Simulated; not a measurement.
# AlAsH3 (doublet): one geometry, many settings at a displaced geometry (v1)

What do other methods and options give for AlAsH3 (doublet) at this geometry, and how long do they take?

Program: an electronic-structure code, Gaussian basis. Level of theory: the settings change from run to run. These are calculated values, not measurements.

18 further runs of the same task are left out: 7 that didn't finish, 11 set aside as unsound or not needed. Runs told in other sessions of the task aren't counted.

### 1 The geometry

The geometry is a PBE0/def2-TZVP stationary point (not a proven minimum) with its atoms shifted at random (size 0.040 Å). No spin-orbit coupling is included. The filled d shell of As may be among the frozen orbitals whatever the setting's name suggests.

5 atoms, charge 0, spin multiplicity 2.

Atoms are counted from 1 here; the program's logs count them from 0.

Bond lengths: Al1–As2 2.467 Å, Al1–H3 1.619 Å, As2–H4 1.478 Å, As2–H5 1.475 Å. Angles: As2–Al1–H3 113.2°, Al1–As2–H4 88.3°, Al1–As2–H5 96.6°, H4–As2–H5 97.0°.

### 2 MP2 on ROHF/cc-pVDZ

Input file in.yaml:

```yaml
crystal:
  periodic: [false, false, false]
  atoms:
    - {symbol: Al, position_ang: [0.032587, -0.120484, 1.799613]}
    - {symbol: As, position_ang: [-0.036115, 0.031407, -0.661499]}
    - {symbol: H, position_ang: [0.002646, 1.324828, 2.528484]}
    - {symbol: H, position_ang: [1.203110, 0.835267, -0.603526]}
    - {symbol: H, position_ang: [0.606389, -1.269352, -0.928659]}
basis:
  gaussian: {orbitals: cc-pVDZ}
magnetization: {spin_polarized: false, initial_magnetization: 1}
correlation: {method: mp2, electrons: outside_noble_gas}
```

Started as:

```bash
> dft run in.yaml --threads 1 --pin off --events-out ev --progress --plain --max-ram 2393MiB
```

Output:

```text
Functional definition: HF
  name "HF"
  cite "Fock, Z. Phys. 61, 126 (1930) doi:10.1007/BF01340294"
  parent pbe
  exchange = exact_x
  correlation = 0
639 factors; integrals over basis functions are off by at most 1.1e-3 eV
mean field evaluation 1: about -67423.4238 eV, gradient 1.0e1 eV
mean field evaluation 2: about -67423.4260 eV, gradient 1.0e1 eV
mean field evaluation 4: about -67424.3775 eV, gradient 1.4e0 eV
mean field evaluation 8: about -67424.4046 eV, gradient 1.4e-4 eV
mean field -67424.40455970 eV, -2477.8011656663 hartree, gradient 2.4e-6 eV, S^2 0.750000; 0 other end points of the search recorded, 0 dependent functions left out
mean field evaluation 16: about -67424.4349 eV, gradient 4.3e-1 eV
19 core orbitals not correlated: weight in the atoms' cores, before any rotation towards them, 1.000 or more for the frozen orbitals, at most 0.000 for the correlated occupied ones
reference -67424.40455970 eV, -2477.8011656663 hartree; 6, 5 occupied and 35, 36 virtual orbitals, 639 factors
second order -4.40067408 eV of doubles, -0.01987652 eV of singles
Total energy: -67428.82511031 eV, -2477.9636179046 hartree
```

It took 1.6 s on 1 thread of Arm Neoverse V1, shared host.

### 3 HF (ROHF)/cc-pVDZ

Edit in.yaml of step 2 so:

```diff
@@ -11,2 +11,3 @@
 magnetization: {spin_polarized: false, initial_magnetization: 1}
-correlation: {method: mp2, electrons: outside_noble_gas}
+hamiltonian: {xc: hf}
+output: {orbitals: {seedname: orbitals}}
```

Launched as before.

Output:

```text
Functional definition: HF
  name "HF"
  cite "Fock, Z. Phys. 61, 126 (1930) doi:10.1007/BF01340294"
  parent pbe
  exchange = exact_x
  correlation = 0
639 factors; integrals over basis functions are off by at most 1.1e-3 eV
mean field evaluation 1: about -67423.4238 eV, gradient 1.0e1 eV
mean field evaluation 2: about -67423.4260 eV, gradient 1.0e1 eV
mean field evaluation 4: about -67424.3775 eV, gradient 1.4e0 eV
mean field evaluation 8: about -67424.4046 eV, gradient 1.4e-4 eV
mean field -67424.40455970 eV, -2477.8011656663 hartree, gradient 9.6e-6 eV, S^2 0.750000; 0 other end points of the search recorded, 0 dependent functions left out
reference -67424.40455970 eV, -2477.8011656663 hartree; 25, 24 occupied and 35, 36 virtual orbitals, 639 factors
Total energy: -67424.40455970 eV, -2477.8011656663 hartree
```

Wall time 1.1 s (1 thread of Arm Neoverse V1, shared host).

### 4 CASCI(1,6)/STO-3G

Edit in.yaml of step 3 so:

```diff
@@ -9,5 +9,6 @@
 basis:
-  gaussian: {orbitals: cc-pVDZ}
+  gaussian: {orbitals: STO-3G}
 magnetization: {spin_polarized: false, initial_magnetization: 1}
-hamiltonian: {xc: hf}
-output: {orbitals: {seedname: orbitals}}
+correlation: {active_space: {window: {electrons: 1, orbitals: 6}, fixed_orbitals: true}}
+accuracy: high
+scf: {lower_state_search: full}
```

Launched as before.

Output:

```text
Functional definition: HF
  name "HF"
  cite "Fock, Z. Phys. 61, 126 (1930) doi:10.1007/BF01340294"
  parent pbe
  exchange = exact_x
  correlation = 0
448 factors; integrals over basis functions are off by at most 5.8e-9 eV
mean field evaluation 1: about -66666.2524 eV, gradient 1.2e1 eV
mean field evaluation 2: about -66666.2787 eV, gradient 1.2e1 eV
mean field evaluation 4: about -66667.4945 eV, gradient 1.3e0 eV
mean field evaluation 8: about -66667.5357 eV, gradient 5.5e-5 eV
mean field evaluation 16: about -66598.4640 eV, gradient 8.4e1 eV
mean field evaluation 32: about -66667.5357 eV, gradient 2.3e-8 eV
mean field evaluation 64: about -66667.2689 eV, gradient 3.4e0 eV
mean field evaluation 96: about -66667.5357 eV, gradient 1.4e-4 eV
mean field -66667.53568227 eV, -2449.9867474449 hartree, gradient 8.7e-8 eV, S^2 0.750000; 6 other end points of the search recorded, 0 dependent functions left out
reference -66667.53568227 eV, -2449.9867474449 hartree; 25, 24 occupied and 5, 6 virtual orbitals, 448 factors
state -66667.53568227 eV, -2449.9867474449 hartree
Total energy: -66667.53568227 eV, -2449.9867474449 hartree
```

It took 0.75 s on 1 thread of Arm Neoverse V1, shared host.

From the report: 6 determinants; active occupations 1.00, 0.00, 0.00, 0.00, 0.00, 0.00. With so small a space the active step adds no correlation: the energy is the mean field's.

### 5 CCSD on UHF/cc-pVDZ

Edit in.yaml of step 4 so:

```diff
@@ -9,6 +9,5 @@
 basis:
-  gaussian: {orbitals: STO-3G}
-magnetization: {spin_polarized: false, initial_magnetization: 1}
-correlation: {active_space: {window: {electrons: 1, orbitals: 6}, fixed_orbitals: true}}
-accuracy: high
-scf: {lower_state_search: full}
+  gaussian: {orbitals: cc-pVDZ}
+magnetization: {spin_polarized: true, initial_magnetization: 1}
+correlation: {method: ccsd, electrons: outside_noble_gas}
+output: {forces: true}
```

Launched as before.

Output, cut to the lines that bear on the results:

```text
Functional definition: HF
  name "HF"
  cite "Fock, Z. Phys. 61, 126 (1930) doi:10.1007/BF01340294"
  parent pbe
[...]
639 factors; integrals over basis functions are off by at most 1.1e-3 eV
[...]
mean field -67424.44290960 eV, -2477.8025749988 hartree, gradient 2.6e-6 eV, S^2 0.758304; 1 other end points of the search recorded, 0 dependent functions left out
determinant -67424.44290960 eV, -2477.8025749988 hartree, with singles and doubles -67429.79157140 eV, -2477.9991346945 hartree
determinant -67422.42654730 eV, -2477.7284750513 hartree, with singles and doubles -67427.90943694 eV, -2477.9299675291 hartree
19 core orbitals not correlated: weight in the atoms' cores, before any rotation towards them, 1.000 or more for the frozen orbitals, at most 0.000 for the correlated occupied ones
reference -67424.44290960 eV, -2477.8025749988 hartree; 6, 5 occupied and 35, 36 virtual orbitals, 639 factors
second order -4.38752721 eV of doubles, -0.00000000 eV of singles
cycle   1  -5.34886253 eV  change   -2.0e-4 eV  update   1.1e-3
[...]
cycle  11  -5.34917388 eV  change    4.1e-8 eV  update   6.1e-7
[...]
Total energy: -67429.79208347 eV, -2477.9991535130 hartree
Atom 0 at     0.032587    -0.120484     1.799613 Å, force    -0.030776     0.117052     0.212751 eV/Å
Atom 1 at    -0.036115     0.031407    -0.661499 Å, force    -1.474700     0.368499     0.016521 eV/Å
Atom 2 at     0.002646     1.324828     2.528484 Å, force     0.004337    -0.125889    -0.011141 eV/Å
Atom 3 at     1.203110     0.835267    -0.603526 Å, force     0.944901     0.459582    -0.049892 eV/Å
Atom 4 at     0.606389    -1.269352    -0.928659 Å, force     0.556239    -0.819245    -0.168239 eV/Å
Dipole moment:     0.089554    -0.134828     0.081366 e Å
```

Wall time 8 s (1 thread of Arm Neoverse V1, shared host).

From the report: ⟨S²⟩ of the determinant 0.758 (pure doublet: 0.75); correlation -5.3492 eV; T1 0.018; largest double amplitude 0.04.

### 6 BCCD/6-31G

Edit in.yaml of step 5 so:

```diff
@@ -9,5 +9,5 @@
 basis:
-  gaussian: {orbitals: cc-pVDZ}
+  gaussian: {orbitals: 6-31G}
 magnetization: {spin_polarized: true, initial_magnetization: 1}
-correlation: {method: ccsd, electrons: outside_noble_gas}
-output: {forces: true}
+hamiltonian: {xc: {name: r2SCAN}}
+correlation: {method: bccd, electrons: outside_noble_gas}
```

Launched as before.

Output, cut to the lines that bear on the results:

```text
Functional definition: r2SCAN
  name "r2SCAN"
  cite "Furness, Kaplan, Ning, Perdew & Sun, J. Phys. Chem. Lett. 11, 8208 (2020) doi:10.1021/acs.jpclett.0c02405"
  cite "Furness, Kaplan, Ning, Perdew & Sun, J. Phys. Chem. Lett. 11, 9248 (2020) doi:10.1021/acs.jpclett.0c03077"
  parent r2scan
[...]
484 factors; integrals over basis functions are off by at most 3.7e-4 eV
[...]
mean field -67473.73511028 eV, -2479.6140299623 hartree, gradient 9.5e-6 eV, S^2 0.751845; 0 other end points of the search recorded, 0 dependent functions left out
19 core orbitals not correlated: weight in the atoms' cores, before any rotation towards them, 0.998 or more for the frozen orbitals, at most 0.001 for the correlated occupied ones
reference -67414.07761313 eV, -2477.4216573795 hartree; 6, 5 occupied and 23, 24 virtual orbitals, 484 factors
second order -2.39997523 eV of doubles, -0.19043348 eV of singles
cycle   1  -3.00642255 eV  change   -4.2e-1 eV  update   6.3e-2
[...]
cycle  10  -3.22887527 eV  change   -2.6e-7 eV  update   1.1e-5
Total energy: -67417.30648840 eV, -2477.5403163571 hartree
```

It took 5.5 s on 1 thread of Arm Neoverse V1, shared host.

From the report: ⟨S²⟩ of the determinant 0.752 (pure doublet: 0.75); correlation -3.2289 eV; largest double amplitude 0.04.

### 7 HF (UHF)/6-31G*

Edit in.yaml of step 6 so:

```diff
@@ -9,5 +9,5 @@
 basis:
-  gaussian: {orbitals: 6-31G}
+  gaussian: {orbitals: "6-31G*"}
 magnetization: {spin_polarized: true, initial_magnetization: 1}
-hamiltonian: {xc: {name: r2SCAN}}
-correlation: {method: bccd, electrons: outside_noble_gas}
+hamiltonian: {xc: hf}
+output: {orbitals: {seedname: orbitals}}
```

The command is unchanged.

Output:

```text
Functional definition: HF
  name "HF"
  cite "Fock, Z. Phys. 61, 126 (1930) doi:10.1007/BF01340294"
  parent pbe
  exchange = exact_x
  correlation = 0
592 factors; integrals over basis functions are off by at most 1.1e-3 eV
mean field evaluation 1: about -67415.7372 eV, gradient 7.9e0 eV
mean field evaluation 2: about -67415.7557 eV, gradient 8.0e0 eV
mean field evaluation 4: about -67416.7372 eV, gradient 1.6e0 eV
mean field evaluation 8: about -67416.7783 eV, gradient 2.7e-1 eV
mean field -67416.78184224 eV, -2477.5210359662 hartree, gradient 2.2e-5 eV, S^2 0.757229; 0 other end points of the search recorded, 0 dependent functions left out
reference -67416.78184224 eV, -2477.5210359662 hartree; 25, 24 occupied and 35, 36 virtual orbitals, 592 factors
Total energy: -67416.78184224 eV, -2477.5210359662 hartree
```

Wall time 1.1 s (1 thread of Arm Neoverse V1, shared host).

From the report: ⟨S²⟩ of the determinant 0.757 (pure doublet: 0.75).

### 8 NEVPT4(SD)(1,6)/STO-3G

Edit in.yaml of step 7 so:

```diff
@@ -9,5 +9,4 @@
 basis:
-  gaussian: {orbitals: "6-31G*"}
-magnetization: {spin_polarized: true, initial_magnetization: 1}
-hamiltonian: {xc: hf}
-output: {orbitals: {seedname: orbitals}}
+  gaussian: {orbitals: STO-3G}
+magnetization: {spin_polarized: false, initial_magnetization: 1}
+correlation: {method: fic_nevpt4_sd, electrons: outside_noble_gas, active_space: {window: {electrons: 1, orbitals: 6}}}
```

The command is unchanged.

Output:

```text
Functional definition: HF
  name "HF"
  cite "Fock, Z. Phys. 61, 126 (1930) doi:10.1007/BF01340294"
  parent pbe
  exchange = exact_x
  correlation = 0
311 factors; integrals over basis functions are off by at most 4.8e-5 eV
mean field evaluation 1: about -66666.2686 eV, gradient 1.2e1 eV
mean field evaluation 2: about -66666.2769 eV, gradient 1.2e1 eV
mean field evaluation 4: about -66667.4940 eV, gradient 1.3e0 eV
mean field evaluation 8: about -66667.5356 eV, gradient 2.8e-6 eV
mean field -66667.53555682 eV, -2449.9867428344 hartree, gradient 2.0e-6 eV, S^2 0.750000; 0 other end points of the search recorded, 0 dependent functions left out
reference -66667.53555682 eV, -2449.9867428344 hartree; 25, 24 occupied and 5, 6 virtual orbitals, 311 factors
state -66667.53555682 eV, -2449.9867428344 hartree
state -66667.53555682 eV, -2449.9867428344 hartree; corrected -66669.40019170 eV, -2450.0552669024 hartree
Total energy: -66669.40019170 eV, -2450.0552669024 hartree
```

Run time: 0.51 s. Hardware: 1 thread of Arm Neoverse V1, shared host.

From the report: 6 determinants; active occupations 1.00, 0.00, 0.00, 0.00, 0.00, 0.00.

### 9 CCSD/cc-pVDZ

Edit in.yaml of step 8 so:

```diff
@@ -9,4 +9,7 @@
 basis:
-  gaussian: {orbitals: STO-3G}
-magnetization: {spin_polarized: false, initial_magnetization: 1}
-correlation: {method: fic_nevpt4_sd, electrons: outside_noble_gas, active_space: {window: {electrons: 1, orbitals: 6}}}
+  gaussian: {orbitals: cc-pVDZ}
+magnetization: {spin_polarized: true, initial_magnetization: 1}
+hamiltonian: {xc: {name: PBE}}
+correlation: {method: ccsd, electrons: outside_noble_gas}
+accuracy: high
+scf: {lower_state_search: off}
```

Launched as before.

Output, cut to the lines that bear on the results:

```text
Functional definition: PBE
  name "PBE"
  cite "Perdew, Burke & Ernzerhof, Phys. Rev. Lett. 77, 3865 (1996) doi:10.1103/PhysRevLett.77.3865"
  parent pbe
[...]
1310 factors; integrals over basis functions are off by at most 4.5e-9 eV
[...]
mean field -67471.97151427 eV, -2479.5492190044 hartree, gradient 5.8e-8 eV, S^2 0.751710; 0 other end points of the search recorded, 0 dependent functions left out
19 core orbitals not correlated: weight in the atoms' cores, before any rotation towards them, 0.999 or more for the frozen orbitals, at most 0.000 for the correlated occupied ones
reference -67423.70500088 eV, -2477.7754573537 hartree; 6, 5 occupied and 35, 36 virtual orbitals, 1310 factors
second order -4.70689375 eV of doubles, -0.30417454 eV of singles
cycle   1  -5.54405786 eV  change   -5.4e-1 eV  update   6.2e-2
[...]
cycle  25  -5.77425951 eV  change   1.2e-10 eV  update   1.3e-9
Total energy: -67429.47926039 eV, -2477.9876574768 hartree
Checks for a lower state left out: stability, starts, cluster_reference, orbital_swaps, neighbouring_geometries, increment
```

It took 8.5 s on 1 thread of Arm Neoverse V1, shared host.

From the report: ⟨S²⟩ of the determinant 0.752 (pure doublet: 0.75); correlation -5.7743 eV; T1 0.024; largest double amplitude 0.04. The orbitals are Kohn-Sham ones, so correlation energy and T1 don't compare with those on Hartree-Fock orbitals.

### 10 CISD/STO-3G

Edit in.yaml of step 9 so:

```diff
@@ -9,7 +9,4 @@
 basis:
-  gaussian: {orbitals: cc-pVDZ}
-magnetization: {spin_polarized: true, initial_magnetization: 1}
-hamiltonian: {xc: {name: PBE}}
-correlation: {method: ccsd, electrons: outside_noble_gas}
-accuracy: high
-scf: {lower_state_search: off}
+  gaussian: {orbitals: STO-3G}
+magnetization: {spin_polarized: false, initial_magnetization: 1}
+correlation: {active_space: {ras: {orbitals: [5, 1, 5], electrons: 11, max_holes: 2, max_particles: 2}, fixed_orbitals: true}}
```

The command is unchanged.

Output:

```text
Functional definition: HF
  name "HF"
  cite "Fock, Z. Phys. 61, 126 (1930) doi:10.1007/BF01340294"
  parent pbe
  exchange = exact_x
  correlation = 0
311 factors; integrals over basis functions are off by at most 4.8e-5 eV
mean field evaluation 1: about -66666.2686 eV, gradient 1.2e1 eV
mean field evaluation 2: about -66666.2769 eV, gradient 1.2e1 eV
mean field evaluation 4: about -66667.4940 eV, gradient 1.3e0 eV
mean field evaluation 8: about -66667.5356 eV, gradient 2.8e-6 eV
mean field -66667.53555682 eV, -2449.9867428344 hartree, gradient 2.0e-6 eV, S^2 0.750000; 0 other end points of the search recorded, 0 dependent functions left out
reference -66667.53555682 eV, -2449.9867428344 hartree; 25, 24 occupied and 5, 6 virtual orbitals, 311 factors
state -66669.49783024 eV, -2450.0588550526 hartree
Total energy: -66669.49783024 eV, -2450.0588550526 hartree
```

Run time: 0.33 s. Hardware: 1 thread of Arm Neoverse V1, shared host.

From the report: 1,761 determinants.

### 11 The runs in one table

Where basis and cores are those of an earlier UCCSDT(Q)/cc-pVDZ run (-67429.9800 eV), and the records show the same count of frozen orbitals and kind of state, the miss against it is given; a blank cell means that this couldn't be shown.

| level | correlated | functions | energy (eV) | from UCCSDT(Q) (meV) | time |
| --- | --- | --- | --- | --- | --- |
| MP2 on ROHF/cc-pVDZ | outside noble gas | 60 | -67428.8251 | 1154.9 | 1.6 s |
| HF (ROHF)/cc-pVDZ |  | 60 | -67424.4046 | 5575.4 | 1.1 s |
| CASCI(1,6)/STO-3G |  | 30 | -66667.5357 |  | 0.75 s |
| CCSD on UHF/cc-pVDZ | outside noble gas | 60 | -67429.7921 | 187.9 | 8 s |
| BCCD/6-31G (on r2SCAN orbitals) | outside noble gas | 48 | -67417.3065 |  | 5.5 s |
| HF (UHF)/6-31G* |  | 60 | -67416.7818 |  | 1.1 s |
| NEVPT4(SD)(1,6)/STO-3G | outside noble gas | 30 | -66669.4002 |  | 0.51 s |
| CCSD/cc-pVDZ (on PBE orbitals) | outside noble gas | 60 | -67429.4793 | 500.7 | 8.5 s |
| CISD/STO-3G | outside noble gas | 30 | -66669.4978 |  | 0.33 s |

### 12 What came out

| quantity | value |
| --- | --- |
| runs | 9 |
| quickest | CISD/STO-3G, 0.33 s |
| slowest | CCSD/cc-pVDZ (on PBE orbitals), 8.5 s |

In words: Total energies in different bases, with other cores or another treatment of relativity can't be set against each other. «valence» and «outside noble gas» are the program's key words; the logs give how many orbitals each freezes, and for Ga to Kr the 3d shell needn't follow the word's plain sense. CCSD/cc-pVDZ (on PBE orbitals) took 26 times as long as CISD/STO-3G; the jobs differ in more than the method. Among the correlated runs with a miss given, it spans +188 to +1155 meV. Hartree-Fock, CASSCF and CASCI lack dynamic correlation by design. Cores frozen from Kohn-Sham orbitals shift the total energy.
